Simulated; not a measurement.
# HfO2: B on a O site, part 3 of 3

What does B on a O site do to the electrons of HfO2 (Pca2_1 host)? The defect is relaxed in a supercell and its densities are compared with the perfect crystal's.

DFT PBE, scalar-relativistic, plane waves, PAW.

## (5) Energy-resolved densities of the defect cell

Contents of input.yaml:

```yaml
crystal:
  lattice:
    - [-5.219463, 5.004764, 5.032685]
    - [5.219463, -5.004764, 5.032685]
    - [5.219463, 5.004764, -5.032685]
  atoms:
    - { symbol: Hf, position: [0.2643706499, 0.1421985005, 0.1607037602], spin: 0.03 }
    - { symbol: Hf, position: [0.7652232978, 0.6469543827, 0.1478512279] }
    - { symbol: Hf, position: [0.754169141, 0.1376633386, 0.6483991112] }
    - { symbol: Hf, position: [0.2430723984, 0.6339026546, 0.6457328241] }
    - { symbol: Hf, position: [0.0223110572, 0.1224572842, 0.3711928397] }
    - { symbol: Hf, position: [0.5234731972, 0.6192380094, 0.3588098302], spin: 0.01 }
    - { symbol: Hf, position: [0.5074919456, 0.1038449378, 0.8647047266] }
    - { symbol: Hf, position: [0.0051339339, 0.6058313722, 0.867558617] }
    - { symbol: Hf, position: [0.9851137604, 0.3855203981, 0.1341422864], spin: 0.07 }
    - { symbol: Hf, position: [0.4912013363, 0.8915166105, 0.1291000599] }
    - { symbol: Hf, position: [0.4814386982, 0.3800006109, 0.6258077836], spin: 0.01 }
    - { symbol: Hf, position: [0.9912539042, 0.89440286, 0.6327805529] }
    - { symbol: Hf, position: [0.7376939332, 0.3559504592, 0.3443692583], spin: 0.01 }
    - { symbol: Hf, position: [0.2390772035, 0.8525253947, 0.3478035821] }
    - { symbol: Hf, position: [0.236563376, 0.3560765073, 0.8554287196] }
    - { symbol: Hf, position: [0.7507243108, 0.8629395428, 0.860011171] }
    - { symbol: B, position: [0.2562794501, 0.4067998254, 0.342508796], spin: 0.14 }
    - { symbol: O, position: [0.7273084601, 0.8749133268, 0.2153155575] }
    - { symbol: O, position: [0.7221010848, 0.3693366885, 0.7242044179] }
    - { symbol: O, position: [0.223626741, 0.8745306624, 0.7273151205] }
    - { symbol: O, position: [0.9817925547, 0.0005222631, 0.1035178234] }
    - { symbol: O, position: [0.4833492609, 0.5074427783, 0.0981194435] }
    - { symbol: O, position: [0.4758059741, -0.0069562788, 0.6019984817] }
    - { symbol: O, position: [0.9709766627, 0.4942479331, 0.6007274119] }
    - { symbol: O, position: [0.4765429281, 0.1165784404, 0.0943617523] }
    - { symbol: O, position: [0.9761169777, 0.6181952341, 0.0955902437] }
    - { symbol: O, position: [0.972725373, 0.1167032875, 0.5962252213] }
    - { symbol: O, position: [0.4137505484, 0.5698885106, 0.531403121], spin: 0.01 }
    - { symbol: O, position: [0.7250605789, 0.3799750862, 0.1036952551], spin: 0.01 }
    - { symbol: O, position: [0.2252633262, 0.8784188493, 0.1065043795], spin: 0.01 }
    - { symbol: O, position: [0.2298193143, 0.3811136584, 0.6253936493] }
    - { symbol: O, position: [0.7234209335, 0.8741063087, 0.613368355] }
    - { symbol: O, position: [0.282665507, 0.1158453992, 0.4077786129], spin: 0.02 }
    - { symbol: O, position: [0.7813959195, 0.6334387534, 0.3998176774] }
    - { symbol: O, position: [0.7707789568, 0.1262235753, 0.9038677722] }
    - { symbol: O, position: [0.2663209216, 0.6300604132, 0.9039952587] }
    - { symbol: O, position: [0.5283596136, 0.3735657493, 0.3928903081], spin: 0.05 }
    - { symbol: O, position: [0.0218118018, 0.8761444547, 0.3900157776] }
    - { symbol: O, position: [0.0182620009, 0.3664183811, 0.8949811208] }
    - { symbol: O, position: [0.512687075, 0.8541124621, 0.8731894978] }
    - { symbol: O, position: [0.6443028367, 0.1219612627, 0.3961184913] }
    - { symbol: O, position: [0.1278675549, 0.6243071654, 0.3950876875], spin: 0.05 }
    - { symbol: O, position: [0.1459486826, 0.1283327419, 0.9081089422] }
    - { symbol: O, position: [0.6461804951, 0.6234533023, 0.8836778524] }
    - { symbol: O, position: [0.8751583933, 0.2337543925, 0.2613996257], spin: 0.01 }
    - { symbol: O, position: [0.4055426528, 0.757014332, 0.274560317] }
    - { symbol: O, position: [0.3944548745, 0.2452940342, 0.7739562891] }
    - { symbol: O, position: [0.8976808733, 0.7491683201, 0.7710874616] }
magnetization:
  spin_polarized: true
basis:
  ecutwfc: 420
  fft_grid_basis: typed
kpoints:
  mp_grid: { grid: [2, 2, 2] }
hamiltonian:
  xc: pbe
  pseudopotentials: { kind: paw }
scf:
  occupations: { method: gaussian, width: 0.05 }
  n_extra_bands: 18
output:
  forces: true
  stress: false
  eigenvalues: true
  bader: false
  write_density: false
  volumetric_format: npy
  populations: true
  band_densities:
    - { e_range: [-0.96, -0.35] }
    - { e_range: [0.35, 0.96] }
    - { e_range: [0.33, 0.49] }
    - { e_range: [-0.5, -0.33] }
    - { e_range: [-1.0, -0.71] }
  dos:
    e_range: [-30, 8]
    de: 0.02
    method: { smearing: { sigma: 0.03, scheme: gaussian } }
    projected: { site_lists: { B: [B], Hf: [Hf], O: [O] } }
checkpoint:
  read: start.run
  write: ck
  compress: false
  write_wavefunctions: false
  write_every: 100000
```

Run with:

```bash
dft run input.yaml --threads 4 --pin off --max-ram 10240MiB --backend cpu --events-out ev --progress --plain --runs-dir out
```

Standard output, cut to the lines that bear on the results:

```text
Warning: the band count 321 (scf.n_extra_bands) hosts the net moment |M| = 0.4300 μB (N_el = 605) but caps the reachable moment at 2·n_bands − N_el = 37.0000 μB, below the 364 bands that the automatic rule leaves for it — a moment growing past the seed, or the majority channel's smearing [...]
Warning: checkpoint.read: spin seed differs: saved 1763a1840b6d…, current 20d11179a912…; the loaded state replaces the seed-built initial guess (but the starting_ns of a DFT+U solve that opens without the state's occupation matrices), so the run may converge into the producing seed's [...]
Warning: RAYON_NUM_THREADS=4 ignored (pool sized by the plan → 4); use --threads N
[...]
    41      O      6.6418     0.0495
    42      O      6.6739    -0.0011
    43      O      6.6742     0.0005
    44      O      6.6385     0.0152
    45      O      6.6446     0.0018
    46      O      6.6675     0.0018
    47      O      6.6662     0.0011
  spilling = 0.002430 (of n_electrons = 605.000000)
--- Band densities, each state counted as filled ---
  window                                       electrons  max residual (eV)  cut levels
  e_range: [-0.96, -0.35]            1.875000 + 1.000000             3.9e-6           0
  e_range: [0.35, 0.96]              0.000000 + 1.000000             1.2e-6           0
  e_range: [0.33, 0.49]              0.000000 + 1.000000             1.2e-6           0
  e_range: [-0.5, -0.33]             1.000000 + 0.000000             3.4e-6           0
  e_range: [-1, -0.71]               1.000000 + 1.000000             3.9e-6           0
```

Wall time 10 min (4 threads of Arm Neoverse N1, shared host); peak memory 5.1 GiB.

A state near the Fermi level.

The state is localised: about 85 % lies on the atoms within 3.2 Å of the site, which are 25 % of all atoms; mostly on one B atom 0.9 Å from the site (40 %), one Hf atom 2.0 Å from the site (10 %), one O atom 2.9 Å from the site (under 10 %) and one Hf atom 2.1 Å from the site (under 10 %).
Its character is B 2p (40 %), Hf 5d (35 %) and O 2p (25 %).
The window holds 1 spin-orbital, filled, all of one spin.
The perfect supercell's gap is 4.5 eV at this level.

## (6) The defect with charge -1

Contents of input.yaml:

```yaml
crystal:
  lattice:
    - [-5.219463, 5.004764, 5.032685]
    - [5.219463, -5.004764, 5.032685]
    - [5.219463, 5.004764, -5.032685]
  atoms:
    - { symbol: Hf, position: [0.2643706499, 0.1421985005, 0.1607037602], spin: 0.2 }
    - { symbol: Hf, position: [0.7652232978, 0.6469543827, 0.1478512279] }
    - { symbol: Hf, position: [0.754169141, 0.1376633386, 0.6483991112] }
    - { symbol: Hf, position: [0.2430723984, 0.6339026546, 0.6457328241] }
    - { symbol: Hf, position: [0.0223110572, 0.1224572842, 0.3711928397] }
    - { symbol: Hf, position: [0.5234731972, 0.6192380094, 0.3588098302], spin: 0.2 }
    - { symbol: Hf, position: [0.5074919456, 0.1038449378, 0.8647047266] }
    - { symbol: Hf, position: [0.0051339339, 0.6058313722, 0.867558617] }
    - { symbol: Hf, position: [0.9851137604, 0.3855203981, 0.1341422864], spin: 0.07 }
    - { symbol: Hf, position: [0.4912013363, 0.8915166105, 0.1291000599] }
    - { symbol: Hf, position: [0.4814386982, 0.3800006109, 0.6258077836] }
    - { symbol: Hf, position: [0.9912539042, 0.89440286, 0.6327805529] }
    - { symbol: Hf, position: [0.7376939332, 0.3559504592, 0.3443692583] }
    - { symbol: Hf, position: [0.2390772035, 0.8525253947, 0.3478035821] }
    - { symbol: Hf, position: [0.236563376, 0.3560765073, 0.8554287196] }
    - { symbol: Hf, position: [0.7507243108, 0.8629395428, 0.860011171] }
    - { symbol: B, position: [0.2562794501, 0.4067998254, 0.342508796], spin: 0.14 }
    - { symbol: O, position: [0.7273084601, 0.8749133268, 0.2153155575] }
    - { symbol: O, position: [0.7221010848, 0.3693366885, 0.7242044179] }
    - { symbol: O, position: [0.223626741, 0.8745306624, 0.7273151205] }
    - { symbol: O, position: [0.9817925547, 0.0005222631, 0.1035178234] }
    - { symbol: O, position: [0.4833492609, 0.5074427783, 0.0981194435] }
    - { symbol: O, position: [0.4758059741, -0.0069562788, 0.6019984817] }
    - { symbol: O, position: [0.9709766627, 0.4942479331, 0.6007274119] }
    - { symbol: O, position: [0.4765429281, 0.1165784404, 0.0943617523] }
    - { symbol: O, position: [0.9761169777, 0.6181952341, 0.0955902437] }
    - { symbol: O, position: [0.972725373, 0.1167032875, 0.5962252213] }
    - { symbol: O, position: [0.4137505484, 0.5698885106, 0.531403121] }
    - { symbol: O, position: [0.7250605789, 0.3799750862, 0.1036952551] }
    - { symbol: O, position: [0.2252633262, 0.8784188493, 0.1065043795] }
    - { symbol: O, position: [0.2298193143, 0.3811136584, 0.6253936493] }
    - { symbol: O, position: [0.7234209335, 0.8741063087, 0.613368355] }
    - { symbol: O, position: [0.282665507, 0.1158453992, 0.4077786129] }
    - { symbol: O, position: [0.7813959195, 0.6334387534, 0.3998176774] }
    - { symbol: O, position: [0.7707789568, 0.1262235753, 0.9038677722] }
    - { symbol: O, position: [0.2663209216, 0.6300604132, 0.9039952587] }
    - { symbol: O, position: [0.5283596136, 0.3735657493, 0.3928903081] }
    - { symbol: O, position: [0.0218118018, 0.8761444547, 0.3900157776] }
    - { symbol: O, position: [0.0182620009, 0.3664183811, 0.8949811208] }
    - { symbol: O, position: [0.512687075, 0.8541124621, 0.8731894978] }
    - { symbol: O, position: [0.6443028367, 0.1219612627, 0.3961184913] }
    - { symbol: O, position: [0.1278675549, 0.6243071654, 0.3950876875] }
    - { symbol: O, position: [0.1459486826, 0.1283327419, 0.9081089422] }
    - { symbol: O, position: [0.6461804951, 0.6234533023, 0.8836778524] }
    - { symbol: O, position: [0.8751583933, 0.2337543925, 0.2613996257] }
    - { symbol: O, position: [0.4055426528, 0.757014332, 0.274560317] }
    - { symbol: O, position: [0.3944548745, 0.2452940342, 0.7739562891] }
    - { symbol: O, position: [0.8976808733, 0.7491683201, 0.7710874616] }
magnetization:
  spin_polarized: true
total_charge: -1
basis:
  ecutwfc: 420
  fft_grid_basis: typed
kpoints:
  mp_grid: { grid: [2, 2, 2] }
hamiltonian:
  xc: pbe
  pseudopotentials: { kind: paw }
scf:
  occupations: { method: gaussian, width: 0.05 }
output:
  forces: true
  stress: false
  eigenvalues: true
  bader: true
  write_density: true
  volumetric_format: npy
  populations: true
```

Run with:

```bash
dft run input.yaml --threads 4 --pin off --max-ram 10240MiB --backend cpu --events-out ev --progress --plain --runs-dir out
```

Standard output, cut to the lines that bear on the results:

```text
Warning: RAYON_NUM_THREADS=4 ignored (pool sized by the plan → 4); use --threads N
[...]
[... 5 set-up lines as earlier in the session ...]
[...]
Crystal: 48 atoms, lattice volume = 525.859 Å³
Basis set: ecut = 420 eV, 10293 PW (Γ), exchange–correlation on 120×120×120 points (8 copies of the dense FFT grid, shifted against one another)
[...]
WARN: the starting moments were not kept: the SCF closed with an absolute magnetisation of 1.5e-6 μB, where they sum to 0.61 μB in size (4 sites). That is at most 0.1 of that sum. Measured as dr2_m measures the in/out step, that magnetisation stands 8.0e-14 eV from none, at or under the [...]
    34      O     -1.3358     0.0027     0.0000
    35      O     -1.3313     0.0025     0.0000
    36      O     -1.3373     0.0026     0.0000
    37      O     -1.3242     0.0024     0.0000
    38      O     -1.3471     0.0025     0.0000
    39      O     -1.3437     0.0023     0.0000
    40      O     -1.3169     0.0029     0.0000
    41      O     -1.3200     0.0030     0.0000
    42      O     -1.3435     0.0027     0.0000
    43      O     -1.3417     0.0029     0.0000
    44      O     -1.3224     0.0033     0.0000
    45      O     -1.3263     0.0033     0.0000
    46      O     -1.3224     0.0028     0.0000
    47      O     -1.3208     0.0030     0.0000
  estimated error of the sums over rays = 6.3e-4 e
```

Wall time 8 min (4 threads of Arm Neoverse N1, shared host); peak memory 4.8 GiB.

## (7) Outcome

This closing draws on all 3 parts.

```
                                quantity                                    value
gap of the perfect supercell on its mesh                                  4.51 eV
                          neutral defect  moment 1.00 μB, largest force 0.03 eV/Å
                               charge -1  moment 0.00 μB, largest force 1.52 eV/Å
```

The supercell carries 1.0 μB. The unpaired spin is localised: about 85 % lies on the atoms within 3.2 Å of the site, which are 25 % of all atoms; mostly on one B atom 0.9 Å from the site (45 %), one Hf atom 2.0 Å from the site (15 %), one Hf atom 2.1 Å from the site (under 10 %) and one O atom 2.9 Å from the site (under 10 %). The state is localised: about 85 % lies on the atoms within 3.2 Å of the site, which are 25 % of all atoms; mostly on one B atom 0.9 Å from the site (40 %), one Hf atom 2.0 Å from the site (10 %), one O atom 2.9 Å from the site (under 10 %) and one Hf atom 2.1 Å from the site (under 10 %). Its character is B 2p (40 %), Hf 5d (35 %) and O 2p (25 %). In a cell this small the defect feels its images, so levels broaden into bands. A semilocal functional narrows the host's gap and tends to spread defect states. These runs have no spin-orbit coupling; with Hf it would split and shift bands.
